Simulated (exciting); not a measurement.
# CdPd (P4/mmm) in exciting: reference runs

How does CdPd come out in PBEsol? The cell is run as given and disturbed.

Program: exciting sodium. These are calculated values, not measurements. Logs are shortened: lines on timing, memory, paths and dates and some standing lists are left out, and cuts for length are marked.

**1. Starting point**

Symmetry: P4/mmm, No. 123, tetragonal system. Conventional cell: a = 3.028 Å, b = 3.028 Å, c = 3.631 Å, α = 90.00°, β = 90.00°, γ = 90.00°. Cd (site symmetry 4/mmm) has 8 Pd at 2.81 Å and 4 Cd at 3.03 Å as nearest neighbours. Pd (site symmetry 4/mmm) has 8 Cd at 2.81 Å and 4 Pd at 3.03 Å as nearest neighbours.

**2. Single point, PBEsol**

input.xml

```xml
<input>
  <title>CdPd</title>
  <structure speciespath="./" tshift="false">
    <crystal scale="1">
      <basevect>5.721334814917 0.000000000000 0.000000000000</basevect>
      <basevect>0.000000000000 5.721334814917 0.000000000000</basevect>
      <basevect>0.000000000000 0.000000000000 6.861595558516</basevect>
    </crystal>
    <species speciesfile="Cd.xml" rmt="2.3">
      <atom coord="0.000000000000 0.000000000000 0.000000000000"/>
    </species>
    <species speciesfile="Pd.xml" rmt="2.3">
      <atom coord="0.500000000000 0.500000000000 0.500000000000"/>
    </species>
  </structure>
  <groundstate do="fromscratch" ngridk="9 9 7" rgkmax="9" gmaxvr="14" lmaxapw="10" lmaxmat="10" lmaxvr="8" xctype="GGA_PBE_SOL" stype="Fermi Dirac" swidth="0.00183747" nempty="14" ValenceRelativity="iora*" epsengy="1e-05" epspot="1e-05" maxscl="60" tforce="true" outputlevel="normal"/>
</input>
```

Potentials or basis: all-electron LAPW+lo, shipped species files, valence relativity iora*.

The run is started by

```sh
$ OMP_NUM_THREADS=1 exciting_smp
```

INFO.OUT:

```text
================================================================================
EXCITING SODIUM started
[... 10 lines left out ...]

 Lattice vectors (cartesian) :
      5.7213348149      0.0000000000      0.0000000000
      0.0000000000      5.7213348149      0.0000000000
      0.0000000000      0.0000000000      6.8615955585

 Reciprocal lattice vectors (cartesian) :
      1.0982026940      0.0000000000      0.0000000000
      0.0000000000      1.0982026940      0.0000000000
      0.0000000000      0.0000000000      0.9157032433

 Unit cell volume                           :     224.6052188509
 Brillouin zone volume                      :       1.1043831248

 Species :    1 (Cd)
     parameters loaded from                 :    Cd.xml
     name                                   :    cadmium
     nuclear charge                         :     -48.00000000
     electronic charge                      :      48.00000000
     atomic mass                            :  204912.71750000
     muffin-tin radius                      :       2.30000000
     # of radial points in muffin-tin       :     400

     atomic positions (lattice) :
       1 :   0.00000000  0.00000000  0.00000000

 Species :    2 (Pd)
     parameters loaded from                 :    Pd.xml
     name                                   :    palladium
     nuclear charge                         :     -46.00000000
     electronic charge                      :      46.00000000
     atomic mass                            :  193991.79260000
     muffin-tin radius                      :       2.30000000
     # of radial points in muffin-tin       :     350

     atomic positions (lattice) :
       1 :   0.50000000  0.50000000  0.50000000

 Total number of atoms per unit cell        :       2

 Spin treatment                             :    spin-unpolarised

 Number of Bravais lattice symmetries       :      16
 Number of crystal symmetries               :      16

 k-point grid                               :       9    9    7
 Total number of k-points                   :      60
 k-point set is reduced with crystal symmetries

 R^MT_min * |G+k|_max (rgkmax)              :       9.00000000
 Species with R^MT_min                      :       1 (Cd)
 Maximum |G+k| for APW functions            :       3.91304348
 Maximum |G| for potential and density      :      14.00000000

 G-vector grid sizes                        :      27    27    32
 Total number of G-vectors                  :   10443

 Maximum angular momentum used for
     APW functions                          :      10
     computing H and O matrix elements      :      10
     potential and density                  :       8
     inner part of muffin-tin               :       2

 Total nuclear charge                       :     -94.00000000
 Total electronic charge                    :      94.00000000
 Total core charge                          :      58.00000000
 Total valence charge                       :      36.00000000

 Number of empty states                     :      14
 Total number of valence states             :      33

 Maximum Hamiltonian size                   :     262
 Maximum number of plane-waves              :     237
 Total number of local-orbitals             :      25

 Exchange-correlation type                  :      22
[... 23 lines left out ...]
+ SCF iteration number :    1                                                  +
++++++++++++++++++++++++++++++++++++++++++++++++++++++++++++++++++++++++++++++++
 Total energy                               :    -10614.25486267
 _______________________________________________________________
 Fermi energy                               :         0.37920999
 Kinetic energy                             :     11145.48703400
 Coulomb energy                             :    -21466.55127033
 Exchange energy                            :      -287.48834757
 Correlation energy                         :        -5.70227878

 DOS at Fermi energy (states/Ha/cell)       :        20.55727267

 Electron charges :
     core                                   :        58.00000000
     core leakage                           :         0.00123468
     valence                                :        36.00000000
     interstitial                           :         4.17710173
     charge in muffin-tin spheres :
                  atom     1    Cd          :        46.17200753
                  atom     2    Pd          :        43.65089074
     total charge in muffin-tins            :        89.82289827
     total charge                           :        94.00000000

++++++++++++++++++++++++++++++++++++++++++++++++++++++++++++++++++++++++++++++++
+ SCF iteration number :    2                                                  +
++++++++++++++++++++++++++++++++++++++++++++++++++++++++++++++++++++++++++++++++
 Total energy                               :    -10636.31376617
 _______________________________________________________________
 Fermi energy                               :         0.34257174
 Kinetic energy                             :     11133.33046610
 Coulomb energy                             :    -21475.75826225
 Exchange energy                            :      -288.18077974
 Correlation energy                         :        -5.70519027

 DOS at Fermi energy (states/Ha/cell)       :        13.64722391

 Electron charges :
     core                                   :        58.00000000
     core leakage                           :         0.00122452
     valence                                :        36.00000000
     interstitial                           :         3.67050821
     charge in muffin-tin spheres :
                  atom     1    Cd          :        45.96285779
                  atom     2    Pd          :        44.36663400
     total charge in muffin-tins            :        90.32949179
     total charge                           :        94.00000000
[... 383 lines left out ...]
++++++++++++++++++++++++++++++++++++++++++++++++++++++++++++++++++++++++++++++++
+ SCF iteration number :   16                                                  +
++++++++++++++++++++++++++++++++++++++++++++++++++++++++++++++++++++++++++++++++
 Total energy                               :    -10638.08163799
 _______________________________________________________________
 Fermi energy                               :         0.33111035
 Kinetic energy                             :     11131.28138137
 Coulomb energy                             :    -21475.46058828
 Exchange energy                            :      -288.19666074
 Correlation energy                         :        -5.70577035

 DOS at Fermi energy (states/Ha/cell)       :        13.08006298

 Electron charges :
     core                                   :        58.00000000
     core leakage                           :         0.00119429
     valence                                :        36.00000000
     interstitial                           :         3.66591226
     charge in muffin-tin spheres :
                  atom     1    Cd          :        46.03938042
                  atom     2    Pd          :        44.29470731
     total charge in muffin-tins            :        90.33408774
     total charge                           :        94.00000000

 RMS change in effective potential (target) :  0.146112E-08  ( 0.100000E-04)
 Absolute change in total energy   (target) :  0.473008E-06  ( 0.100000E-04)
 Charge distance                   (target) :  0.191186E-09  ( 0.100000E-04)
 Abs. change in max-nonIBS-force   (target) :   0.00000      ( 0.500000E-04)

++++++++++++++++++++++++++++++++++++++++++++++++++++++++++++++++++++++++++++++++
| Convergency criteria checked for the last 2 iterations                       +
| Convergence targets achieved. Performing final SCF iteration                 +
++++++++++++++++++++++++++++++++++++++++++++++++++++++++++++++++++++++++++++++++
 Total energy                               :    -10638.08163809
 _______________________________________________________________
 Fermi energy                               :         0.33111035
 Kinetic energy                             :     11131.28138135
 Coulomb energy                             :    -21475.46058835
 Exchange energy                            :      -288.19666074
 Correlation energy                         :        -5.70577035

 DOS at Fermi energy (states/Ha/cell)       :        13.08006302

 Electron charges :
     core                                   :        58.00000000
     core leakage                           :         0.00119429
     valence                                :        36.00000000
     interstitial                           :         3.66591226
     charge in muffin-tin spheres :
                  atom     1    Cd          :        46.03938042
                  atom     2    Pd          :        44.29470731
     total charge in muffin-tins            :        90.33408774
     total charge                           :        94.00000000

++++++++++++++++++++++++++++++++++++++++++++++++++++++++++++++++++++++++++++++++
+ Self-consistent loop stopped                                                 +
++++++++++++++++++++++++++++++++++++++++++++++++++++++++++++++++++++++++++++++++
 STATE.OUT is written

--------------------------------------------------------------------------------
- Writing atomic positions and forces                                          -
--------------------------------------------------------------------------------

 Atomic positions (lattice) :
 atom     1  Cd  :     0.00000000    0.00000000    0.00000000
 atom     2  Pd  :     0.50000000    0.50000000    0.50000000

 Total atomic forces including IBS (cartesian) :
 atom     1  Cd  :     0.00000000    0.00000000    0.00000000
 atom     2  Pd  :     0.00000000    0.00000000    0.00000000

 Atomic force components including IBS (cartesian) :
 atom     1  Cd  :     0.00000000    0.00000000    0.00000000   HF force
                 :     0.00000000    0.00000000    0.00000000   core correction
                 :     0.00000000    0.00000000    0.00000000   IBS correction
 atom     2  Pd  :    -0.00000000    0.00000000    0.00000000   HF force
                 :     0.00000000    0.00000000    0.00000000   core correction
                 :     0.00000000    0.00000000    0.00000000   IBS correction

********************************************************************************
[... 7 lines left out ...]
| EXCITING SODIUM stopped                                                      =
================================================================================
```

It took 69 s on 1 thread of AMD EPYC 7R13 (Zen 3), shared host; peak memory 0.13 GiB.

What came out:

```yaml
Free_energy: -289476.9522 eV
Band_gap_on_the_k_mesh: none (metal or under the smearing width)
All_electrons_inside_the_program's_atomic_spheres: Cd 46.04; Pd 44.29 (radii Cd 2.3, Pd 2.3 bohr)
```

Caveat: the log's total energy holds no entropy term; the free energy is that total less TS from the occupations.

**3. Single point, PBEsol (atoms moved at random, drawn with an rms of 0.05 Å)**

Edit input.xml of step 2 so:

```diff
@@ -9,6 +9,6 @@
     <species speciesfile="Cd.xml" rmt="2.3">
-      <atom coord="0.000000000000 0.000000000000 0.000000000000"/>
+      <atom coord="-0.002935000000 -0.002356000000 0.000687000000"/>
     </species>
     <species speciesfile="Pd.xml" rmt="2.3">
-      <atom coord="0.500000000000 0.500000000000 0.500000000000"/>
+      <atom coord="0.492012000000 0.503668000000 0.485416000000"/>
     </species>
```

Potentials or basis: all-electron LAPW+lo, shipped species files, valence relativity iora*.

The run is started by

```sh
$ OMP_NUM_THREADS=1 exciting_smp
```

It took 8.6 min on 1 thread of AMD EPYC 7R13 (Zen 3), shared host; peak memory 0.15 GiB.

It converged, with:

```
Free energy                                       : -289476.9408 eV
Largest force                                     : 0.393 eV/Å
Band gap on the k mesh                            : none (metal or under the smearing width)
All electrons inside the program's atomic spheres : Cd 46.04; Pd 44.30 (radii Cd 2.3, Pd 2.3 bohr)
```

Forces in eV/Å, atoms in the order of the input:
```
Cd  -0.071  0.084 -0.377
Pd   0.071 -0.084  0.377
```

Levels at points of the mesh, in eV from the Fermi level:
```
           k point  band 16  band 17  band 18  band 19  band 20  band 21
(0.00, 0.00, 0.00)    -1.78    -1.78    -1.50     3.04     8.03     8.03
```

Caveat: the log's total energy holds no entropy term; the free energy is that total less TS from the occupations.
